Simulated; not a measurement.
# AlAu4: one candidate structure

Where does AlAu4 go from the start given, structure listed in a database for this formula (P2_13, No. 198)?

Method: DFT PBE, scalar-relativistic, plane waves, PAW.

### Step 1. The starting structure

The structure is cubic, space group P2_13 (No. 198). The conventional cell has a = 6.978 Å, b = 6.978 Å, c = 6.978 Å, α = 90.00°, β = 90.00°, γ = 90.00°. Around Au (site symmetry 3) lie 3 Al at 2.60 Å and 9 Au at 2.86 to 2.96 Å. Au (site symmetry 1) has 3 Al at 2.73 to 3.09 Å and 9 Au at 2.86 to 2.98 Å as nearest neighbours.

Structure file:

```
CELL_PARAMETERS angstrom
6.97827 0.00000 0.00000
0.00000 6.97827 0.00000
0.00000 0.00000 6.97827
ATOMIC_POSITIONS crystal
Al 0.06384 0.06384 0.06384
Al 0.43616 0.93616 0.56384
Al 0.56384 0.43616 0.93616
Al 0.93616 0.56384 0.43616
Au 0.68242 0.68242 0.68242
Au 0.81758 0.31758 0.18242
Au 0.18242 0.81758 0.31758
Au 0.31758 0.18242 0.81758
Au 0.78461 0.94867 0.38714
Au 0.38714 0.78461 0.94867
Au 0.94867 0.38714 0.78461
Au 0.55133 0.61286 0.28461
Au 0.88714 0.71539 0.05133
Au 0.05133 0.88714 0.71539
Au 0.11286 0.21539 0.44867
Au 0.61286 0.28461 0.55133
Au 0.44867 0.11286 0.21539
Au 0.28461 0.55133 0.61286
Au 0.21539 0.44867 0.11286
Au 0.71539 0.05133 0.88714
```

### Step 2. Probe: one point at the start

input.yaml

```yaml
crystal:
  lattice:
    - [6.97826608, 0.0, 0.0]
    - [0.0, 6.97826608, 0.0]
    - [0.0, 0.0, 6.97826608]
  atoms:
    - { symbol: Al, position: [0.06384002, 0.06384002, 0.06384002] }
    - { symbol: Al, position: [0.43615998, 0.93615998, 0.56384002] }
    - { symbol: Al, position: [0.56384002, 0.43615998, 0.93615998] }
    - { symbol: Al, position: [0.93615998, 0.56384002, 0.43615998] }
    - { symbol: Au, position: [0.68242053, 0.68242053, 0.68242053] }
    - { symbol: Au, position: [0.81757947, 0.31757947, 0.18242053] }
    - { symbol: Au, position: [0.18242053, 0.81757947, 0.31757947] }
    - { symbol: Au, position: [0.31757947, 0.18242053, 0.81757947] }
    - { symbol: Au, position: [0.78460692, 0.94867446, 0.38714184] }
    - { symbol: Au, position: [0.38714184, 0.78460692, 0.94867446] }
    - { symbol: Au, position: [0.94867446, 0.38714184, 0.78460692] }
    - { symbol: Au, position: [0.55132554, 0.61285816, 0.28460692] }
    - { symbol: Au, position: [0.88714184, 0.71539308, 0.05132554] }
    - { symbol: Au, position: [0.05132554, 0.88714184, 0.71539308] }
    - { symbol: Au, position: [0.11285816, 0.21539308, 0.44867446] }
    - { symbol: Au, position: [0.61285816, 0.28460692, 0.55132554] }
    - { symbol: Au, position: [0.44867446, 0.11285816, 0.21539308] }
    - { symbol: Au, position: [0.28460692, 0.55132554, 0.61285816] }
    - { symbol: Au, position: [0.21539308, 0.44867446, 0.11285816] }
    - { symbol: Au, position: [0.71539308, 0.05132554, 0.88714184] }
basis:
  ecutwfc: 420
kpoints:
  mp_grid: { grid: [4, 4, 4] }
hamiltonian:
  xc: pbe
scf:
  occupations: { method: gaussian, width: 0.1 }
  lower_state_search: "off"
output:
  forces: true
  stress: true
  eigenvalues: true
```

Launch:

```console
$ dft run input.yaml --threads 4 --pin off --max-ram 10240MiB --backend cpu --events-out ev --progress --plain --runs-dir out
```

Output, shortened:

```text
Warning: RAYON_NUM_THREADS=4 ignored (pool sized by the plan → 4); use --threads N
[...]
Pseudopotentials: kind: paw
Pseudopotential: Al, paw, valence charge 3, recommended cutoff 420 eV (normal), Al.paw
Pseudopotential: Au, paw, valence charge 19, recommended cutoff 420 eV (normal), Au.paw
Functional definition: PBE
[...]
Crystal: 20 atoms, lattice volume = 339.815 Å³
Basis set: ecut = 420 eV, 6619 PW (Γ), exchange–correlation on 96×96×96 points (8 copies of the dense FFT grid, shifted against one another)
Bands: 190, of which v1, the nominal top of the filled ones, is band 158 counted from 1 (157 counted from 0)
Symmetry: 12 space group operations
Space group: P213 (ITA 198), of the structure as read, at distance tolerance 7.0e-5 Å
k-points: 11 of 64 (time reversal used)
[...]
SCF iter   1: F=—  HF=-212543.534027 eV  |F-HF|=—  |Δ(HF+E_count)|=         —  Δρ=3.38e-3  dr2=3.58e-2  ethr=1.77e-3  ⟨swp⟩=5.6  Hψ=7412  notcnv=0  defer=135
[...]
SCF iter   8: F=-212543.531972 eV  HF=-212543.531972 eV  |F-HF|=2.56e-9  |Δ(HF+E_count)|=   8.99e-9  Δρ=1.27e-6  dr2=6.01e-9  ethr=3.16e-11  ⟨swp⟩=9.7  Hψ=9020  notcnv=0
[...]
SCF converged after 8 iterations
Free energy (F): -212543.531972 eV
[...]
E sigma→0 (E₀):  -212543.518776 eV
Entropy (-TS):   -0.026391 eV (-1.320 meV/atom)
Fermi energy:    18.235380 eV
[...]
--- Forces (eV/Å), atoms counted from 1 ---
  atom   1  Al     0.01481107     0.01481107     0.01481107
  atom   2  Al    -0.01481107    -0.01481107     0.01481107
  atom   3  Al     0.01481107    -0.01481107    -0.01481107
  atom   4  Al    -0.01481107     0.01481107    -0.01481107
  atom   5  Au     0.00947961     0.00947961     0.00947961
  atom   6  Au    -0.00947961    -0.00947961     0.00947961
  atom   7  Au     0.00947961    -0.00947961    -0.00947961
  atom   8  Au    -0.00947961     0.00947961    -0.00947961
[...]
--- Stress (GPa, compression-positive) ---
        3.731409       0.000000       0.000000
        0.000000       3.731409      -0.000000
       -0.000000      -0.000000       3.731409
  P = ⅓ Tr σ = 3.7314 GPa (37.314 kbar)
--- Band table (eV; the first three rows and the last of 11) ---
[...]
```

Run time: 13 s. Hardware: 4 threads of Intel Xeon Platinum 8259CL at 2.50GHz (Skylake/Cascade Lake), shared host; peak memory 1.6 GiB.

Read-out: pressure 3.7 GPa, largest force 0.07 eV/Å, gap on this mesh none (metal). The gap decides the next run's mesh: 6×6×6 points.

### Step 3. Full relaxation

input.yaml, as its differences from that of step 2:

```diff
@@ -29,3 +29,3 @@
 kpoints:
-  mp_grid: { grid: [4, 4, 4] }
+  mp_grid: { grid: [6, 6, 6] }
 hamiltonian:
@@ -34,3 +34,2 @@
   occupations: { method: gaussian, width: 0.1 }
-  lower_state_search: "off"
 output:
@@ -39 +38,6 @@
   eigenvalues: true
+relax:
+  adjacent_minimum: "off"
+  f_tol: 0.01
+  max_steps: 80
+  cell: { stress_tol: 0.05 }
```

Launch:

```console
$ dft run input.yaml --threads 4 --pin off --max-ram 10240MiB --backend cpu --events-out ev --progress --plain --runs-dir out
```

Output:

```text
Warning: RAYON_NUM_THREADS=4 ignored (pool sized by the plan → 4); use --threads N
Engine: dft, x86_64-unknown-linux-gnu
[... 4 set-up lines as earlier in the session ...]
  parameter kappa = 0.804
  parameter beta = 0.06672455060314922
  exchange = pbe_x(kappa = kappa, mu = beta*pi^2/3)
  correlation = pbe_c(beta = beta)
Crystal: 20 atoms, lattice volume = 339.815 Å³
Basis set: ecut = 420 eV, 6619 PW (Γ), exchange–correlation on 96×96×96 points (8 copies of the dense FFT grid, shifted against one another)
Bands: 190, of which v1, the nominal top of the filled ones, is band 158 counted from 1 (157 counted from 0)
[... 2 set-up lines as earlier in the session ...]
k-points: 24 of 216 (time reversal used)
Non-local potential: Al, projectors of the file, l = 0: 2, l = 1: 2, l = 2: 1
Non-local potential: Au, projectors of the file, l = 0: 3, l = 1: 2, l = 2: 2, l = 3: 1
PAW form: soft (Blöchl's): semilocal exchange-correlation on the pseudo side does not see the compensation charge
PAW one-centre angular grid: Al, 110 points (default); XC on 64 Gauss nodes
PAW one-centre angular grid: Au, 590 points (default); XC on 64 Gauss nodes
Initial density: superposition of atomic densities (neutral atoms: chi_scale 0, normalization atom), corrected by the library's trained network
Initial wavefunctions: pseudopotential atomic-orbital guess
Functional: x = pbe(κ = 0.804, μ = 0.2195149727645171), c = pbe(β = 0.06672455060314922)
SCF iter   1: F=—  HF=-212543.562261 eV  |F-HF|=—  |Δ(HF+E_count)|=         —  Δρ=3.19e-3  dr2=2.91e-2  ethr=1.77e-3  ⟨swp⟩=5.5  Hψ=15969  notcnv=0  defer=310
preconditioner: auto → Kerker (q_TF=auto, 2.695 Å⁻¹)  [metal: Δε(μ)=0.010 eV  Ē_g=9.429 eV  σ=0.100 eV  W_gap=0.05  n_scr=92 (ndim 8)  ℏωp=27.6 eV  f_vac=0.000  D(μ)=4.64/eV (n_scr^D=26)]
SCF iter   2: F=—  HF=-212543.562333 eV  |F-HF|=—  |Δ(HF+E_count)|=   7.20e-5  Δρ=1.66e-3  dr2=7.72e-3  ethr=9.20e-6  ⟨swp⟩=1.8  Hψ=6284  notcnv=0  defer=344
SCF iter   3: F=—  HF=-212543.562508 eV  |F-HF|=—  |Δ(HF+E_count)|=   1.75e-4  Δρ=4.73e-4  dr2=1.28e-3  ethr=2.44e-6  ⟨swp⟩=2.2  Hψ=6060  notcnv=0  defer=344
SCF iter   4: F=—  HF=-212543.562315 eV  |F-HF|=—  |Δ(HF+E_count)|=   1.93e-4  Δρ=1.33e-4  dr2=1.33e-4  ethr=4.04e-7  ⟨swp⟩=2.0  Hψ=6207  notcnv=0  defer=344
SCF iter   5: F=—  HF=-212543.562290 eV  |F-HF|=—  |Δ(HF+E_count)|=   2.49e-5  Δρ=4.79e-5  dr2=1.21e-5  ethr=4.22e-8  ⟨swp⟩=2.0  Hψ=6205  notcnv=0  defer=344
SCF iter   6: F=—  HF=-212543.563366 eV  |F-HF|=—  |Δ(HF+E_count)|=   1.08e-3  Δρ=1.66e-5  dr2=1.10e-6  ethr=3.81e-9  ⟨swp⟩=2.0  Hψ=6222  notcnv=0  defer=344
SCF iter   7: F=—  HF=-212543.563366 eV  |F-HF|=—  |Δ(HF+E_count)|=   3.06e-8  Δρ=4.99e-6  dr2=1.01e-7  ethr=3.47e-10  ⟨swp⟩=2.0  Hψ=6072  notcnv=0  defer=344
SCF iter   8: F=-212543.563366 eV  HF=-212543.563366 eV  |F-HF|=1.95e-9  |Δ(HF+E_count)|=   7.07e-9  Δρ=1.10e-6  dr2=4.68e-9  ethr=3.16e-11  ⟨swp⟩=9.1  Hψ=19606  notcnv=0
SCF 1 converged in 8 iterations: F = -212543.563366 eV  dr2 = 4.68e-9
relax step   1: F+E_penalty+E_count = -212543.56336575 eV  Δ(F+E_penalty+E_count) = +0.000e0 eV  max|allowed force component| = 4.209e-2 eV/Å  Δτ_max = 0.0000 Å  P = +3.632 GPa  Ω = 339.815 Å³  (8 SCF iters, dr2 threshold 1.00e-7 eV, accepted)
[... 13 lines left out ...]
relax step   2: F+E_penalty+E_count = -212543.42054978 eV  Δ(F+E_penalty+E_count) = +1.428e-1 eV  max|allowed force component| = 2.449e-2 eV/Å  Δτ_max = 0.0146 Å  P = -4.756 GPa  Ω = 363.064 Å³  energy of the carried Pulay correction = -8.355e-3 eV  (6 SCF iters, dr2 threshold 2.00e-6 eV, rejected (line search))
[... 15 lines left out ...]
relax step   3: F+E_penalty+E_count = -212543.65471950 eV  Δ(F+E_penalty+E_count) = -9.135e-2 eV  max|allowed force component| = 2.132e-2 eV/Å  Δτ_max = 0.0026 Å  P = -0.292 GPa  Ω = 349.282 Å³  energy of the carried Pulay correction = -3.470e-3 eV  (10 SCF iters, accepted)
[... 9 lines left out ...]
relax step   4: F+E_penalty+E_count = -212543.65682238 eV  Δ(F+E_penalty+E_count) = -2.103e-3 eV  max|allowed force component| = 1.720e-2 eV/Å  Δτ_max = 0.0131 Å  P = -0.014 GPa  Ω = 348.231 Å³  energy of the carried Pulay correction = -3.089e-3 eV  (5 SCF iters, dr2 threshold 2.14e-7 eV, accepted)
[... 10 lines left out ...]
relax step   5: F+E_penalty+E_count = -212543.65726938 eV  Δ(F+E_penalty+E_count) = -4.470e-4 eV  max|allowed force component| = 1.034e-3 eV/Å  Δτ_max = 0.0042 Å  P = -0.001 GPa  Ω = 348.297 Å³  energy of the carried Pulay correction = -3.113e-3 eV  (6 SCF iters, dr2 threshold 1.85e-8 eV, accepted)
[... 9 lines left out ...]
relax step   6: F+E_penalty+E_count = -212543.66036636 eV  Δ(F+E_penalty+E_count) = -3.097e-3 eV  max|allowed force component| = 1.074e-3 eV/Å  Δτ_max = 0.0000 Å  P = -0.003 GPa  Ω = 348.297 Å³  stress off target by 2.51e-3 GPa  SCF on the basis re-selected at this cell (its energy is not comparable with the rows above)  (5 SCF iters)
basis re-selected at this cell: Δ(F+E_penalty+E_count) = -3.097e-3 eV, ΔP = -0.001 GPa vs the last step (what re-selecting the basis moved, of the pressure what is left beyond the Pulay correction that the steps carried, after the strain that the cell walked since its last selection, with what the two solves' SCF thresholds leave and, on support functions, any second-order correction that the steps lacked; it is no measure of the basis error at this ecutwfc). This SCF's stress stands 2.51e-3 GPa from its target on what of the cell is left free (relax.cell.stress_tol is 5.00e-2 GPa) and its largest allowed force component is 1.07e-3 eV/Å (relax.f_tol is 1.00e-2 eV/Å): within both
SCF converged after 5 iterations
Free energy (F): -212543.660366 eV
Harris-Foulkes:  -212543.660366 eV  (|F-HF|=0.00e0)
Internal energy: -212543.636027 eV  (E = F + TS)
E sigma→0 (E₀):  -212543.648197 eV
Entropy (-TS):   -0.024340 eV (-1.217 meV/atom)
Fermi energy:    17.618764 eV
--- Per-component energies (eV) ---
  E_band       = -4126.731470
  E_kinetic    = 9760.506355
  E_local      = -33054.238586  (includes V_loc(G=0)·N_el)
  E_nonlocal   = 1213.674289
  E_hartree    = 14133.259639
  E_xc         = -3809.219568
  E_vxc        = -4522.707685  (∫ρ·V_xc dr)
  E_paw        = -157169.767712  (= ΣΔE_a)
  E_vpaw       = -5790.507455  (= ΣTr[D̂ρ^β])
  E_aug_tail   = 0.022555  (compensation charges beyond the density's cutoff)
  E_ewald      = -43617.872999
  E_smearing   = -0.024340  (= −TS)
  E_closure    = -0.000000  (closes the sum)
  Σ components = -212543.660366   (vs F -212543.660366, Δ=0.00e0)
--- Forces (eV/Å), atoms counted from 1 ---
  atom   1  Al     0.00107403     0.00107403     0.00107403
  atom   2  Al    -0.00107403    -0.00107403     0.00107403
  atom   3  Al     0.00107403    -0.00107403    -0.00107403
  atom   4  Al    -0.00107403     0.00107403    -0.00107403
  atom   5  Au    -0.00022788    -0.00022788    -0.00022788
  atom   6  Au     0.00022788     0.00022788    -0.00022788
  atom   7  Au    -0.00022788     0.00022788     0.00022788
  atom   8  Au     0.00022788    -0.00022788     0.00022788
  atom   9  Au     0.00017676    -0.00021923     0.00031287
  atom  10  Au     0.00031287     0.00017676    -0.00021923
  atom  11  Au    -0.00021923     0.00031287     0.00017676
  atom  12  Au     0.00021923    -0.00031287     0.00017676
  atom  13  Au     0.00031287    -0.00017676     0.00021923
  atom  14  Au     0.00021923     0.00031287    -0.00017676
  atom  15  Au    -0.00031287    -0.00017676    -0.00021923
  atom  16  Au    -0.00031287     0.00017676     0.00021923
  atom  17  Au    -0.00021923    -0.00031287    -0.00017676
  atom  18  Au     0.00017676     0.00021923    -0.00031287
  atom  19  Au    -0.00017676    -0.00021923    -0.00031287
  atom  20  Au    -0.00017676     0.00021923     0.00031287
  max |Σ_I F_I| component: 4.85e-17 eV/Å
--- Stress (GPa, compression-positive) ---
       -0.002510      -0.000000       0.000000
       -0.000000      -0.002510      -0.000000
        0.000000      -0.000000      -0.002510
  P = ⅓ Tr σ = -0.0025 GPa (-0.025 kbar)
--- Band table (eV; the first three rows and the last of 24) ---
  k-point 0: bands = ["-88.5301", "-88.5301", "-88.5301", "-88.5301", "-87.8904", "-87.8875", "-87.8875", "-87.8875", "-87.8864", "-87.8864", "-87.8864", "-87.8847", "-87.8847", "-87.8847", "-87.8841", "-87.8841", "-40.0090", "-40.0090", "-40.0090", "-40.0079", "-40.0079", "-40.0077", "-40.0077", "-40.0077", "-39.8751", "-39.8748", "-39.8748", "-39.8748", "-39.4294", "-39.4261", "-39.4261", "-39.4261", "-39.3902", "-39.3902", "-39.3902", "-39.3820", "-39.3820", "-39.3756", "-39.3756", "-39.3756", "-39.3650", "-39.3650", "-39.3650", "-39.3588", "-39.3478", "-39.3478", "-39.3478", "-39.3382", "-39.3382", "-39.3382", "-39.3372", "-39.3372", "-39.2855", "-39.2855", "-39.2855", "-39.2793", "-39.2498", "-39.2498", "-39.2498", "-39.2428", "-39.2428", "-39.2243", "-39.2243", "-39.2243", "7.4351", "9.9402", "9.9402", "9.9402", "10.4509", "10.4509", "10.4509", "10.9335", "10.9335", "10.9335", "11.2150", "11.4523", "11.4523", "11.4523", "11.4607", "11.4607", "11.6760", "11.6760", "11.6760", "11.7791", "11.8746", "11.8746", "11.8746", "12.0556", "12.0918", "12.0918", "12.1961", "12.1961", "12.1961", "12.2559", "12.2559", "12.2559", "12.3507", "12.3507", "12.5168", "12.5168", "12.5168", "12.7733", "12.7733", "12.7733", "12.8362", "13.0614", "13.0614", "13.0614", "13.1242", "13.1242", "13.1242", "13.2401", "13.2401", "13.4663", "13.4663", "13.4663", "13.5640", "13.5640", "13.5640", "13.6908", "13.6908", "13.7864", "13.7864", "13.7864", "13.9589", "14.0827", "14.0827", "14.0827", "14.1820", "14.1820", "14.1820", "14.1919", "14.3551", "14.3551", "14.3963", "14.3963", "14.3963", "14.6419", "14.6419", "14.6419", "14.8071", "14.8071", "14.8330", "14.8330", "14.8330", "15.1071", "15.1071", "15.1071", "15.4160", "15.4160", "15.4160", "16.5468", "16.6135", "16.6135", "16.6135", "17.2168", "17.2168", "17.2168", "17.3507", "17.3507", "17.9189", "17.9189", "17.9189", "20.0770", "20.2197", "20.2197", "20.2197", "20.5897", "20.5897", "20.5897", "20.9232", "23.0438", "23.0438", "23.5225", "23.5225", "23.5225", "24.2470", "24.7847", "24.7847", "24.7847", "25.3362", "25.3362", "25.3362", "25.7437", "25.7518", "25.7518", "25.9250", "25.9250", "25.9250", "26.0622"]
[... 3 lines left out ...]
--- Relaxed structure (5 steps of the walk, 4 accepted, 1 SCFs on fresh bases) ---
  F+E_penalty+E_count = -212543.66036636 eV   max|allowed force component| = 1.074e-3 eV/Å   (the final SCF, on the basis selected at the relaxed cell)
  cell:  # Å, volume = 348.2975 Å³
    - [7.035853459390636, 3.851859888774472e-34, 1.0271626370065257e-33]
    - [4.172848212839011e-34, 7.035853459390636, 1.2839532962581572e-34]
    - [1.0271626370065257e-33, 1.2839532962581572e-34, 7.035853459390636]
  atoms:
    - { symbol: Al, position: [0.06357802181287664, 0.06357802181287664, 0.06357802181287664] }
    - { symbol: Al, position: [0.43642197818712336, 0.9364219781871235, 0.5635780218128766] }
    - { symbol: Al, position: [0.5635780218128766, 0.43642197818712336, 0.9364219781871235] }
    - { symbol: Al, position: [0.9364219781871235, 0.5635780218128766, 0.43642197818712336] }
    - { symbol: Au, position: [0.68274228315924, 0.68274228315924, 0.68274228315924] }
    - { symbol: Au, position: [0.8172577168407601, 0.31725771684076015, 0.18274228315923985] }
    - { symbol: Au, position: [0.18274228315923985, 0.8172577168407601, 0.31725771684076015] }
    - { symbol: Au, position: [0.31725771684076015, 0.18274228315923985, 0.8172577168407601] }
    - { symbol: Au, position: [0.7851606689791523, 0.9491151021524317, 0.38606488902295627] }
    - { symbol: Au, position: [0.38606488902295627, 0.7851606689791523, 0.9491151021524317] }
    - { symbol: Au, position: [0.9491151021524317, 0.38606488902295627, 0.7851606689791523] }
    - { symbol: Au, position: [0.5508848978475686, 0.6139351109770438, 0.2851606689791522] }
    - { symbol: Au, position: [0.8860648890229562, 0.7148393310208478, 0.05088489784756856] }
    - { symbol: Au, position: [0.05088489784756856, 0.8860648890229562, 0.7148393310208478] }
    - { symbol: Au, position: [0.1139351109770438, 0.21483933102084776, 0.44911510215243156] }
    - { symbol: Au, position: [0.6139351109770438, 0.2851606689791522, 0.5508848978475686] }
    - { symbol: Au, position: [0.44911510215243156, 0.1139351109770438, 0.21483933102084776] }
    - { symbol: Au, position: [0.2851606689791522, 0.5508848978475686, 0.6139351109770438] }
    - { symbol: Au, position: [0.21483933102084776, 0.44911510215243156, 0.1139351109770438] }
    - { symbol: Au, position: [0.7148393310208478, 0.05088489784756856, 0.8860648890229562] }
```

Wall time 3.5 min (4 threads of Intel Xeon Platinum 8259CL at 2.50GHz (Skylake/Cascade Lake), shared host); peak memory 2.2 GiB.

The steps of the relaxation:

| step | E - E(step 1) (eV/cell) | largest force component (eV/Å) | pressure (GPa) | volume (Å³) |
| --- | --- | --- | --- | --- |
| 1 | 0.0000 | 0.0421 | 3.63 | 339.82 |
| 2 | 0.1428 | 0.0245 | -4.76 | 363.06 |
| 3 | -0.0914 | 0.0213 | -0.29 | 349.28 |
| 4 | -0.0935 | 0.0172 | -0.01 | 348.23 |
| 5 | -0.0939 | 0.0010 | 0.00 | 348.30 |
| 6 | -0.0970 | 0.0011 | 0.00 | 348.30 |

Step 1 is the start. Step 6 repeats the geometry before it on a plane-wave basis chosen anew for that cell, so its energy need not be comparable with the rows above. Step 2 was tried and not accepted.

|  | before | after | change |
| --- | --- | --- | --- |
| a (Å) | 6.978 | 7.036 | +0.8 % |
| b (Å) | 6.978 | 7.036 | +0.8 % |
| c (Å) | 6.978 | 7.036 | +0.8 % |
| volume (Å³/atom) | 16.99 | 17.41 | +2.5 % |
| shortest distance (Å) | 2.603 | 2.625 | +0.9 % |
| space group (0.01 Å) | P2_13 | P2_13 | same |

Forces and stress were held to the start's 12 operations: a distortion of lower symmetry was not tested.

### Step 4. Results

Formation energies count from the elements, computed with the same settings in runs not shown here.

```
                          quantity                                                                      value
                              cell  a = 7.036 Å, b = 7.036 Å, c = 7.036 Å, α = 90.00°, β = 90.00°, γ = 90.00°
                       space group                                                            P2_13 (No. 198)
                            volume                                                              17.41 Å³/atom
                   gap on the mesh                                                               none (metal)
formation energy from the elements                                                             -0.221 eV/atom
```

The space group stayed P2_13, and from the first guess the volume went from 16.99 to 17.41 Å³/atom. With -0.22 eV/atom it lies under the elements, which doesn't yet make it stable against other compounds of them. Spin-orbit coupling is left out for Au.
